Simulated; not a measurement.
# BH₄InTe: a spread of methods and bases, part 2 of 2

Gaussian basis; the settings change from run to run. The steps go on from the part before.

**6. MP2/def2-mTZVPP**

This run has relativity set to scalar, the search for lower states set to off.

in.yaml reads:

```yaml
crystal:
  periodic: [false, false, false]
  atoms:
    - {symbol: In, position_ang: [-1.081351, 0.257703, -0.810253]}
    - {symbol: B, position_ang: [0.071271, 0.058455, 1.086927]}
    - {symbol: Te, position_ang: [2.088195, -0.524868, 1.191973]}
    - {symbol: H, position_ang: [-1.945762, -1.070965, -1.505369]}
    - {symbol: H, position_ang: [-1.127662, 1.737681, -1.706731]}
    - {symbol: H, position_ang: [-0.368014, 0.267189, 2.179983]}
    - {symbol: H, position_ang: [2.363324, -0.725195, -0.436541]}
basis:
  gaussian: {orbitals: def2-mTZVPP}
hamiltonian: {xc: {name: HF}, pseudopotentials: {relativity: scalar}}
correlation: {method: mp2}
scf: {lower_state_search: off}
```

Launch:

```
> dft run in.yaml --threads 2 --pin off --events-out ev --progress --plain --max-ram 4352MiB
```

Output:

```text
Functional definition: HF
  name "HF"
  cite "Fock, Z. Phys. 61, 126 (1930) doi:10.1007/BF01340294"
  parent pbe
  exchange = exact_x
  correlation = 0
these checks for a lower state are left out or cut short: stability, starts, cluster_reference, orbital_swaps, neighbouring_geometries, increment
1216 factors; integrals over basis functions are off by at most 8.7e-4 eV
mean field evaluation 1: about -13146.9661 eV, gradient 1.4e1 eV
mean field evaluation 2: about -13147.0575 eV, gradient 1.4e1 eV
mean field evaluation 4: about -13148.2199 eV, gradient 2.2e0 eV
mean field evaluation 8: about -13148.2470 eV, gradient 1.9e-1 eV
mean field -13148.24757327 eV, -483.1891861155 hartree, gradient 1.4e-6 eV, S^2 0.000000; 0 other end points of the search recorded, 0 dependent functions left out
9 core orbitals not correlated: weight in the atoms' cores, before any rotation towards them, 1.000 or more for the frozen orbitals, at most 0.000 for the correlated occupied ones
reference -13148.24757327 eV, -483.1891861155 hartree; 18, 18 occupied and 84, 84 virtual orbitals, 1216 factors
second order -10.18307750 eV of doubles, -0.00000000 eV of singles
Total energy: -13158.43065078 eV, -483.5634073114 hartree
Relativity: scalar
Checks for a lower state left out: stability, starts, cluster_reference, orbital_swaps, neighbouring_geometries, increment
```

Wall time 1.1 s (2 threads of Arm Neoverse V2, shared host).

**7. PBE0/def2-SVP**

Options: the search for lower states set to full.

Edit in.yaml of step 6 so:

```diff
@@ -11,5 +11,5 @@
 basis:
-  gaussian: {orbitals: def2-mTZVPP}
-hamiltonian: {xc: {name: HF}, pseudopotentials: {relativity: scalar}}
-correlation: {method: mp2}
-scf: {lower_state_search: off}
+  gaussian: {orbitals: def2-SVP}
+hamiltonian: {xc: {name: PBE0}}
+scf: {lower_state_search: full}
+output: {forces: true}
```

The command is unchanged.

Output:

```text
Functional definition: PBE0
  name "PBE0"
  cite "Adamo & Barone, J. Chem. Phys. 110, 6158 (1999) doi:10.1063/1.478522"
  cite "Perdew, Burke & Ernzerhof, Phys. Rev. Lett. 77, 3865 (1996) doi:10.1103/PhysRevLett.77.3865"
  parent pbe
  parameter a = 0.25
  parameter kappa = 0.804
  parameter beta = 0.06672455060314922
  exchange = (1 - a)*pbe_x(kappa = kappa, mu = beta*pi^2/3) + a*exact_x
  correlation = pbe_c(beta = beta)
1022 factors; integrals over basis functions are off by at most 8.0e-4 eV
mean field evaluation 1: about -13203.0689 eV, gradient 2.7e1 eV
mean field evaluation 2: about -13203.1427 eV, gradient 2.7e1 eV
mean field evaluation 4: about -13205.7843 eV, gradient 3.8e0 eV
mean field evaluation 8: about -13205.8428 eV, gradient 2.7e-1 eV
mean field evaluation 16: about -13205.8430 eV, gradient 2.6e-5 eV
mean field -13205.84302502 eV, -485.3057799276 hartree, gradient 2.7e-5 eV, S^2 0.000000; 0 other end points of the search recorded, 0 dependent functions left out
the calculation of the forces begins
reference -13205.84305932 eV, -485.3057811881 hartree; 27, 27 occupied and 59, 59 virtual orbitals, 1022 factors
Total energy: -13205.84305932 eV, -485.3057811881 hartree
Atom 0 at    -1.081351     0.257703    -0.810253 Å, force    -0.039922     0.011182    -0.022700 eV/Å
Atom 1 at     0.071271     0.058455     1.086927 Å, force     0.060844    -0.031988    -0.188410 eV/Å
Atom 2 at     2.088195    -0.524868     1.191973 Å, force     0.130592    -0.028065     0.139421 eV/Å
Atom 3 at    -1.945762    -1.070965    -1.505369 Å, force    -0.051699    -0.079452    -0.042500 eV/Å
Atom 4 at    -1.127662     1.737681    -1.706731 Å, force    -0.002701     0.087330    -0.054211 eV/Å
Atom 5 at    -0.368014     0.267189     2.179983 Å, force    -0.127669     0.058905     0.292585 eV/Å
Atom 6 at     2.363324    -0.725195    -0.436541 Å, force     0.030553    -0.017912    -0.124184 eV/Å
Dipole moment:     0.139952    -0.034300     0.094767 e Å
```

Wall time 2.1 s (2 threads of Arm Neoverse V2, shared host).

Largest force 0.325 eV/Å, dipole 0.83 D.

**8. SVWN5/def2-SVP**

This run has atoms shaken by 0.03 Å.

in.yaml reads:

```yaml
crystal:
  periodic: [false, false, false]
  atoms:
    - {symbol: In, position_ang: [-1.093481, 0.295127, -0.763238]}
    - {symbol: B, position_ang: [0.096553, 0.093008, 1.054303]}
    - {symbol: Te, position_ang: [2.050836, -0.499332, 1.180385]}
    - {symbol: H, position_ang: [-1.969709, -1.071038, -1.472378]}
    - {symbol: H, position_ang: [-1.128324, 1.719620, -1.704731]}
    - {symbol: H, position_ang: [-0.392957, 0.229920, 2.169872]}
    - {symbol: H, position_ang: [2.359551, -0.782186, -0.419102]}
basis:
  gaussian: {orbitals: def2-SVP}
hamiltonian: {xc: {name: SVWN5}}
```

The command is unchanged.

Output:

```text
Functional definition: SVWN5
  name "SVWN5"
  cite "Dirac, Proc. Camb. Phil. Soc. 26, 376 (1930) doi:10.1017/S0305004100016108"
  cite "Slater, Phys. Rev. 81, 385 (1951) doi:10.1103/PhysRev.81.385"
  cite "Vosko, Wilk & Nusair, Can. J. Phys. 58, 1200 (1980) doi:10.1139/p80-159"
  exchange = slater_x
  correlation = vwn5_c
1022 factors; their error is unknown
mean field evaluation 1: about -13171.2853 eV, gradient 4.7e1 eV
mean field evaluation 2: about -13142.3578 eV, gradient 8.7e1 eV
mean field evaluation 4: about -13178.6834 eV, gradient 8.8e0 eV
mean field evaluation 8: about -13178.9711 eV, gradient 8.0e-2 eV
mean field evaluation 16: about -13178.9584 eV, gradient 3.6e-5 eV
mean field -13178.95841877 eV, -484.3177888710 hartree, gradient 3.6e-5 eV, S^2 0.000000; 0 other end points of the search recorded, 0 dependent functions left out
reference -13178.95846228 eV, -484.3177904699 hartree; 27, 27 occupied and 59, 59 virtual orbitals, 1022 factors
Total energy: -13178.95846228 eV, -484.3177904699 hartree
```

Wall time 0.6 s (2 threads of Arm Neoverse V2, shared host).

**9. r2SCAN50/def2-TZVP**

Options: multiplicity 3, a point charge of 1.00 e beside it, D3(BJ) dispersion.

in.yaml reads:

```yaml
crystal:
  periodic: [false, false, false]
  atoms:
    - {symbol: In, position_ang: [-1.081351, 0.257703, -0.810253]}
    - {symbol: B, position_ang: [0.071271, 0.058455, 1.086927]}
    - {symbol: Te, position_ang: [2.088195, -0.524868, 1.191973]}
    - {symbol: H, position_ang: [-1.945762, -1.070965, -1.505369]}
    - {symbol: H, position_ang: [-1.127662, 1.737681, -1.706731]}
    - {symbol: H, position_ang: [-0.368014, 0.267189, 2.179983]}
    - {symbol: H, position_ang: [2.363324, -0.725195, -0.436541]}
basis:
  gaussian: {orbitals: def2-TZVP, point_charges: [{charge: 1.00, position_ang: [5.110, 0.943, 0.121]}]}
magnetization: {spin_polarized: true, initial_magnetization: 2}
hamiltonian: {xc: {name: r2SCAN50}, dispersion: d3bj}
output: {forces: true}
```

Same command.

Output:

```text
Warning: the engine holds no damping parameters fitted to this dispersion correction and functional, so the run takes those fitted to r2scan50 beside the three-body term, which d3bj leaves out (hamiltonian.dispersion, under Limitations)
Functional definition: r2SCAN50
  name "r2SCAN50"
  cite "Bursch, Neugebauer, Ehlert & Grimme, J. Chem. Phys. 156, 134105 (2022) doi:10.1063/5.0086040"
  cite "Furness, Kaplan, Ning, Perdew & Sun, J. Phys. Chem. Lett. 11, 8208 (2020) doi:10.1021/acs.jpclett.0c02405"
  cite "Furness, Kaplan, Ning, Perdew & Sun, J. Phys. Chem. Lett. 11, 9248 (2020) doi:10.1021/acs.jpclett.0c03077"
  parent r2scan
  parameter a = 0.5
  parameter k0 = 0.174
  parameter k1 = 0.065
  parameter a1 = 4.9479
  exchange = (1 - a)*r2scan_x(k0 = k0, k1 = k1, a1 = a1) + a*exact_x
  correlation = r2scan_c
1364 factors; integrals over basis functions are off by at most 7.9e-4 eV
mean field evaluation 1: about -13204.4219 eV, gradient 1.6e1 eV
mean field evaluation 2: about -13205.0592 eV, gradient 1.6e1 eV
mean field evaluation 4: about -13206.3721 eV, gradient 1.4e0 eV
mean field evaluation 8: about -13206.4710 eV, gradient 1.8e-1 eV
mean field evaluation 16: about -13206.4736 eV, gradient 9.0e-3 eV
mean field evaluation 32: about -13206.1997 eV, gradient 1.8e0 eV
mean field -13206.47362667 eV, -485.3289541106 hartree, gradient 4.5e-5 eV, S^2 2.021788; 4 other end points of the search recorded, 0 dependent functions left out
the calculation of the forces begins
reference -13206.47363826 eV, -485.3289545367 hartree; 28, 26 occupied and 127, 129 virtual orbitals, 1364 factors
Total energy: -13206.53562827 eV, -485.3312326274 hartree
Atom 0 at    -1.081351     0.257703    -0.810253 Å, force    -0.832606     0.185744    -1.336016 eV/Å
Atom 1 at     0.071271     0.058455     1.086927 Å, force     0.281058     0.153340     1.755059 eV/Å
Atom 2 at     2.088195    -0.524868     1.191973 Å, force     1.237705     0.083393    -1.146423 eV/Å
Atom 3 at    -1.945762    -1.070965    -1.505369 Å, force     0.240890    -0.101678     0.475942 eV/Å
Atom 4 at    -1.127662     1.737681    -1.706731 Å, force     0.293176     0.043377     0.389273 eV/Å
Atom 5 at    -0.368014     0.267189     2.179983 Å, force    -0.647592     0.084899    -0.647660 eV/Å
Atom 6 at     2.363324    -0.725195    -0.436541 Å, force     0.049121    -0.291848     0.207645 eV/Å
Dipole moment:    -1.219496    -0.081825    -0.447844 e Å
```

Wall time 18 s (2 threads of Arm Neoverse V2, shared host); peak memory 0.57 GiB.

Largest force 1.784 eV/Å, dipole 6.25 D, ⟨S²⟩ 2.022.

**10. B97/STO-3G**

Set apart from the defaults: charge -1, multiplicity 2, coordinates scaled by 1.12, relativity set to none, high accuracy.

in.yaml reads:

```yaml
crystal:
  periodic: [false, false, false]
  atoms:
    - {symbol: In, position_ang: [-1.211113, 0.288627, -0.907483]}
    - {symbol: B, position_ang: [0.079823, 0.065470, 1.217358]}
    - {symbol: Te, position_ang: [2.338778, -0.587852, 1.335010]}
    - {symbol: H, position_ang: [-2.179254, -1.199480, -1.686013]}
    - {symbol: H, position_ang: [-1.262981, 1.946203, -1.911538]}
    - {symbol: H, position_ang: [-0.412176, 0.299252, 2.441581]}
    - {symbol: H, position_ang: [2.646923, -0.812219, -0.488926]}
basis:
  gaussian: {orbitals: STO-3G}
total_charge: -1
magnetization: {spin_polarized: true, initial_magnetization: 1}
hamiltonian: {xc: {name: B97}, pseudopotentials: {relativity: none}}
accuracy: high
```

The command is unchanged.

Output:

```text
Functional definition: B97
  name "B97"
  cite "Becke, J. Chem. Phys. 107, 8554 (1997) doi:10.1063/1.475007"
  parameter cx = 0.1943
  parameter cx0 = 0.8094
  parameter cx1 = 0.5073
  parameter cx2 = 0.7481
  parameter css0 = 0.1737
  parameter css1 = 2.3487
  parameter css2 = -2.4868
  parameter cos0 = 0.9454
  parameter cos1 = 0.7471
  parameter cos2 = -4.5961
  exchange = spin_sum(e_x_unif_s*poly(b97_u_x, cx0, cx1, cx2)) + cx*exact_x
  correlation = spin_sum(e_c_pw_same_spin*poly(b97_u_same, css0, css1, css2))
      + integral(e_c_pw_opposite_spin*poly(b97_u_opposite, cos0, cos1, cos2))
1046 factors; integrals over basis functions are off by at most 5.2e-9 eV
mean field evaluation 1: about -333623.6163 eV, gradient 1.4e1 eV
mean field evaluation 2: about -333604.9297 eV, gradient 4.7e1 eV
mean field evaluation 4: about -333625.8513 eV, gradient 1.3e0 eV
mean field evaluation 8: about -333625.9199 eV, gradient 2.5e0 eV
mean field evaluation 16: about -333625.9678 eV, gradient 4.7e-4 eV
mean field evaluation 32: about -333625.9639 eV, gradient 1.1e-6 eV
mean field -333625.96784090 eV, -12260.5281783498 hartree, gradient 4.6e-8 eV, S^2 0.758803; 3 other end points of the search recorded, 0 dependent functions left out
reference -333625.96784263 eV, -12260.5281784137 hartree; 56, 55 occupied and 7, 8 virtual orbitals, 1046 factors
Total energy: -333625.96784263 eV, -12260.5281784137 hartree
```

Run time: 31 s. Hardware: 2 threads of Arm Neoverse V2, shared host; peak memory 0.82 GiB.

⟨S²⟩ 0.759.

**11. The runs in one table**

```tsv
level	charge	multiplicity	geometry	functions	energy (eV)	time
r2SCAN0/def2-TZVP	0	1	relaxed	155	-13210.498	3.8 s
B2GP-PLYP/def2-TZVPD	0	1	relaxed	188	-13193.262	30 s
wB97/def2-SVPD	0	1	relaxed	119	-13208.470	20 s
B3LYP/def2-TZVPD	0	3	relaxed	188	-13209.234	50 s
MP2/def2-mTZVPP	0	1	relaxed	111	-13158.431	1.1 s
PBE0/def2-SVP	0	1	relaxed	86	-13205.843	2.1 s
SVWN5/def2-SVP	0	1	shaken	86	-13178.958	0.6 s
r2SCAN50/def2-TZVP	0	3	relaxed, point charge	155	-13206.536	18 s
B97/STO-3G	-1	2	scaled	63	-333625.968	31 s
```

**12. What came out**

This closing draws on all 2 parts.

| quantity | value |
| --- | --- |
| runs | 9 |
| quickest | SVWN5/def2-SVP, 0.6 s |
| slowest | B3LYP/def2-TZVPD, 50 s |
| spread of total energies, same state and geometry | 52.1 eV |
| dipole, same state and geometry | 0.78 to 0.91 D |

B3LYP/def2-TZVPD took 83 times as long as SVWN5/def2-SVP. The jobs differ in tasks and options as well as level. Some of these runs are scalar-relativistic and others not, which shifts the totals of all-electron atoms past neon by eV; core potentials, where a basis has them, take the core out of the total altogether. At the PBE0-D4/def2-TZVP geometry and in the same state, runs without warnings or point charges leave forces up to 0.32 eV/Å (PBE0/def2-SVP). At that geometry and state the dipole changes by 18 % between the lowest and highest value.
